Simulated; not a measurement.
# CsK2IrF6 and its K-free host: average intercalation voltage from a Python script

What average voltage does CsK2IrF6 give? The task is an average intercalation voltage, for CsK2IrF6 and its K-free host.


Program: the Python package of the program. Level of theory: DFT PBEsol, plane waves, PAW. These are calculated values, not measurements.

## (1) The structure

CsK2IrF6 Fm-3m: Symmetry: Fm-3m, No. 225, cubic system. Conventional cell: a = 9.559 Å, b = 9.559 Å, c = 9.559 Å, α = 90.00°, β = 90.00°, γ = 90.00°. K (site symmetry -43m) is surrounded by 12 F at 3.40 Å. Around Cs (site symmetry m-3m) lie 6 F at 2.75 Å. Around Ir (site symmetry m-3m) lie 6 F at 2.03 Å. Only part of the 4 independent sites is listed.

K Im-3m: It takes space group Im-3m (No. 229, cubic). Conventional cell: a = 5.225 Å, b = 5.225 Å, c = 5.225 Å, α = 90.00°, β = 90.00°, γ = 90.00°.

CsIrF6 Fm-3m: The structure is cubic, space group Fm-3m (No. 225). Conventional cell: a = 9.559 Å, b = 9.559 Å, c = 9.559 Å, α = 90.00°, β = 90.00°, γ = 90.00°. Cs (site symmetry m-3m) is surrounded by 6 F at 2.75 Å. Around Ir (site symmetry m-3m) lie 6 F at 2.03 Å. F (site symmetry 4mm) has 1 Ir at 2.03 Å and 1 Cs at 2.75 Å as nearest neighbours.

No structure file is read: the coordinates are typed or built in the script.

## (2) The code

voltage.py reads:

```python
"""Average voltage of CsIrF6 against K metal, after relaxing cells and atoms."""

from collections import Counter
import warnings

import dft as az
import numpy as np

params = {
    "functional": "PBEsol",
    "cutoff_ev": 470,
    "kspacing": 0.27,
    "occupations": "cold",
    "sigma": 0.1,
}

PHASES = {
    "CsK2IrF6": (
        [[0.0, 4.779401, 4.779401], [4.779401, 0.0, 4.779401], [4.779401, 4.779401, 0.0]],
        [
            ("K", [0.25, 0.25, 0.25]),
            ("K", [0.75, 0.75, 0.75]),
            ("Cs", [0.5, 0.5, 0.5]),
            ("Ir", [0.0, 0.0, 0.0]),
            ("F", [0.212782, 0.212782, 0.787218]),
            ("F", [0.212782, 0.787218, 0.787218]),
            ("F", [0.787218, 0.787218, 0.212782]),
            ("F", [0.212782, 0.787218, 0.212782]),
            ("F", [0.787218, 0.212782, 0.787218]),
            ("F", [0.787218, 0.212782, 0.212782]),
        ],
    ),
    "K": (
        [[-2.6125, 2.6125, 2.6125], [2.6125, -2.6125, 2.6125], [2.6125, 2.6125, -2.6125]],
        [
            ("K", [0.0, 0.0, 0.0]),
        ],
    ),
}
MOMENTS = {"Ir": 0.5}  # parallel starting moments in muB


def build(vectors, sites):
    crystal = az.Crystal(lattice=az.Lattice.of(vectors))
    for symbol, position in sites:
        crystal = crystal.atom(symbol, position)
    return crystal

POLARISED = {"CsIrF6", "CsK2IrF6"}


def solve(name, crystal):
    calc = (
        crystal.calculation()
        .functional(params["functional"])
        .basis(params["cutoff_ev"])
        .kpoints(spacing=params["kspacing"])
        .occupations(params["occupations"], width=params["sigma"])
        .band_table()
    )
    if name in POLARISED:
        calc = calc.spin("collinear")
    calc = calc.relax(force_tolerance=0.03, max_steps=40, cell=True)
    return calc.run(threads=1)


def counts(outcome):
    return Counter(site.symbol for site in outcome.lattice.sites)


def gap_ev(outcome):
    # nan where the run reports no band edges: a metal, overlapping bands, or a gap that is small against the smearing
    edges = outcome.report.get("band_edges_ev")
    return edges[1] - edges[0] if edges else float("nan")


def main() -> None:
    warnings.simplefilter("ignore", az.DeckWarning)

    phases = {name: build(*cell) for name, cell in PHASES.items()}
    for name in ["CsK2IrF6"]:
        phases[name] = phases[name].moments({e: m for e, m in MOMENTS.items() if e in phases[name].species()})
    # empty the sites of the mobile ion
    host = phases["CsK2IrF6"].resolved()
    for site in phases["CsK2IrF6"].resolved().sites:
        if site.symbol == "K":
            host = host.vacancy("K", at=site.position)
    phases["CsIrF6"] = host.resolved()

    done = {}
    for name, crystal in phases.items():
        done[name] = solve(name, crystal)
        print(f"{name}: {done[name].report['energy_sigma0_ev']:.4f} eV, {len(done[name].lattice.sites)} atoms")

    full, empty, metal = done["CsK2IrF6"], done["CsIrF6"], done["K"]
    n = counts(full)["K"]
    reaction = full.report["energy_sigma0_ev"] - empty.report["energy_sigma0_ev"] - n * metal.report["energy_sigma0_ev"] / len(metal.lattice.sites)
    voltage = -reaction / n
    v_full, v_empty = (abs(np.linalg.det(o.lattice.cell_ang)) for o in (full, empty))
    print(f"average voltage {voltage:.3f} V for {n} K per cell")
    print(f"cell volume {v_empty:.2f} -> {v_full:.2f} A^3 on insertion ({100 * (v_full / v_empty - 1):+.1f} %)")
    print("gaps on the mesh (eV): full", round(gap_ev(full), 2), "empty", round(gap_ev(empty), 2))
    for o in (full, empty):
        print([f"{s.symbol}{m:+.2f}" for s, m in zip(o.lattice.sites, o.report["site_moments_mub"]) if abs(m) > 0.05])


if __name__ == "__main__":
    main()
```

## (3) The run

The run is started by

```
$ python voltage.py
```

What it wrote:

```text
RunWarning: the starting moments were not kept: the SCF closed with an absolute magnetisation of 1.0e-6 μB, where they sum to 0.5 μB in size (1 site). That is at most 0.1 of that sum. Measured as dr2_m measures the in/out step, that magnetisation stands 1.4e-13 eV from none, at or under the dr2_threshold of 1.0e-7 eV: it is no larger than a step whose dr2_m would equal this threshold. The system may hold no moment; this SCF shows only that its start led to no more than that. To try another start: raise the starting moments (crystal.atoms[].spin, magnetization.per_species, magnetization.initial_magnetization, or on a non-collinear deck that types none of these the spinor_matrix: blocks that [...]
CsK2IrF6: -25224.2756 eV, 10 atoms
K: -1516.0286 eV, 1 atoms
CsIrF6: -22186.2606 eV, 8 atoms
average voltage 2.979 V for 2 K per cell
cell volume 227.04 -> 206.41 A^3 on insertion (-9.1 %)
gaps on the mesh (eV): full 1.8 empty nan
[]
['Ir+0.86', 'F+0.11', 'F+0.11', 'F+0.11', 'F+0.11', 'F+0.11', 'F+0.11']
```

(Warnings from the package without file and line, shortened, repeats left out.)

It took 3.1 min on 1 thread of Arm Neoverse V1, shared host; peak memory 0.75 GiB.

Lines on the test bed's own set-up are left out of the output.

## (4) The engine's runs

One row for each of the 3 runs:

```csv
run,system,space group at the end,spin polarised,energy (eV/atom),final volume (Å³/atom),pressure (GPa),gap on the mesh (eV),moment (μB/cell),SCF cycles in all,CPU time (s)
1,CsK2IrF6 (10 atoms),Fm-3m,yes,-2522.4276,20.64,-0.03,1.80,0.00,37,98
2,K (1 atom),Im-3m,not set,-1516.0286,71.32,-0.03,0.00,0.00,8,2.2
3,CsIrF6 (8 atoms),Fm-3m,yes,-2773.2826,28.38,-0.01,0.00,2.00,48,87
```

Energies are extrapolated to zero smearing width, as in the script. Totals carry meaning only in balanced differences at one level of theory.

## (5) Path of the relaxation of run 1

The steps of the relaxation:

| step | E - E(step 1) (eV/cell) | largest force component (eV/Å) | pressure (GPa) | volume (Å³) |
| --- | --- | --- | --- | --- |
| 1 | 0.0000 | 0.3986 | -2.50 | 218.35 |
| 2 | -0.0883 | 0.1964 | -0.20 | 205.28 |
| 3 | -0.0914 | 0.1310 | 0.15 | 207.05 |
| 4 | -0.0940 | 0.0017 | -0.01 | 206.41 |
| 5 | -0.0928 | 0.0015 | -0.03 | 206.41 |

Step 1 is the start. Step 5 repeats the geometry before it on a plane-wave basis chosen anew for that cell, so its energy need not be comparable with the rows above.

Lengths and angles in the start's conventional setting:

|  | before | after | change |
| --- | --- | --- | --- |
| a (Å) | 9.559 | 9.381 | -1.9 % |
| b (Å) | 9.559 | 9.381 | -1.9 % |
| c (Å) | 9.559 | 9.381 | -1.9 % |
| volume (Å³/atom) | 21.83 | 20.64 | -5.5 % |
| shortest distance (Å) | 2.034 | 2.001 | -1.6 % |
| space group (0.01 Å) | Fm-3m | Fm-3m | same |

Forces and stress were held to the start's 48 operations: a distortion of lower symmetry was not tested.

## (6) The relaxation of run 3, step by step

Relaxation path:

```csv
step,energy from step 1 (eV/cell),largest force component (eV/Å),pressure (GPa),volume (Å³)
1,0.0000,2.9903,-6.94,218.35
2,-1.4837,0.4097,0.74,232.22
3,-1.5014,0.1904,-0.50,227.39
4,-1.5052,0.0112,-0.04,227.04
5,-1.5075,0.0114,-0.01,227.04
```

Step 1 is the start. Step 5 repeats the geometry before it on a plane-wave basis chosen anew for that cell, so its energy need not be comparable with the rows above.

Lengths and angles in the start's conventional setting:

|  | before | after | change |
| --- | --- | --- | --- |
| a (Å) | 9.559 | 9.684 | +1.3 % |
| b (Å) | 9.559 | 9.684 | +1.3 % |
| c (Å) | 9.559 | 9.684 | +1.3 % |
| volume (Å³/atom) | 27.29 | 28.38 | +4.0 % |
| shortest distance (Å) | 2.034 | 1.891 | -7.0 % |
| space group (0.01 Å) | Fm-3m | Fm-3m | same |

Forces and stress were held to the start's 48 operations: a distortion of lower symmetry was not tested.

## (7) Summary of results

| quantity | value |
| --- | --- |
| average voltage | 2.979 V |
| runs compared | 3 |

What this shows: The voltage is an average between the two end compositions, without entropy or volume terms. The average voltage against K metal is 2.979 V for 2 K a cell, and insertion changes the volume by -9.1 %. In run 1, the volume shrank by 5.5 % over 3 moves, and the space group stayed Fm-3m. In run 3, over 3 moves the cell grew by 4.0 % in volume, and the space group stayed Fm-3m. Notes:
- The SCF didn't keep the moments it started from (some shrank, vanished or turned); what is printed is the state reached.
- For the metals among these cells the mesh is coarse, so their volumes and pressures are rough.
- The emptied host keeps the framework's symmetry and may not be a stable phase; the voltage is an average over full removal at zero temperature. Magnetic phases start from parallel moments and may not end in their lowest magnetic state. Mesh, spin state and self-interaction can shift such a voltage by tenths of a volt. It is a formal energy of removing every such ion; where the cations can't give all the electrons, the anions are oxidised, and no electrode works so. The starting moments were not kept in at least one run, so it stands on a weaker or other magnetic state than the one typed. Spin-orbit coupling is left out, though heavy elements are present. Whether this is the phase that is stable at ambient conditions was not tested.
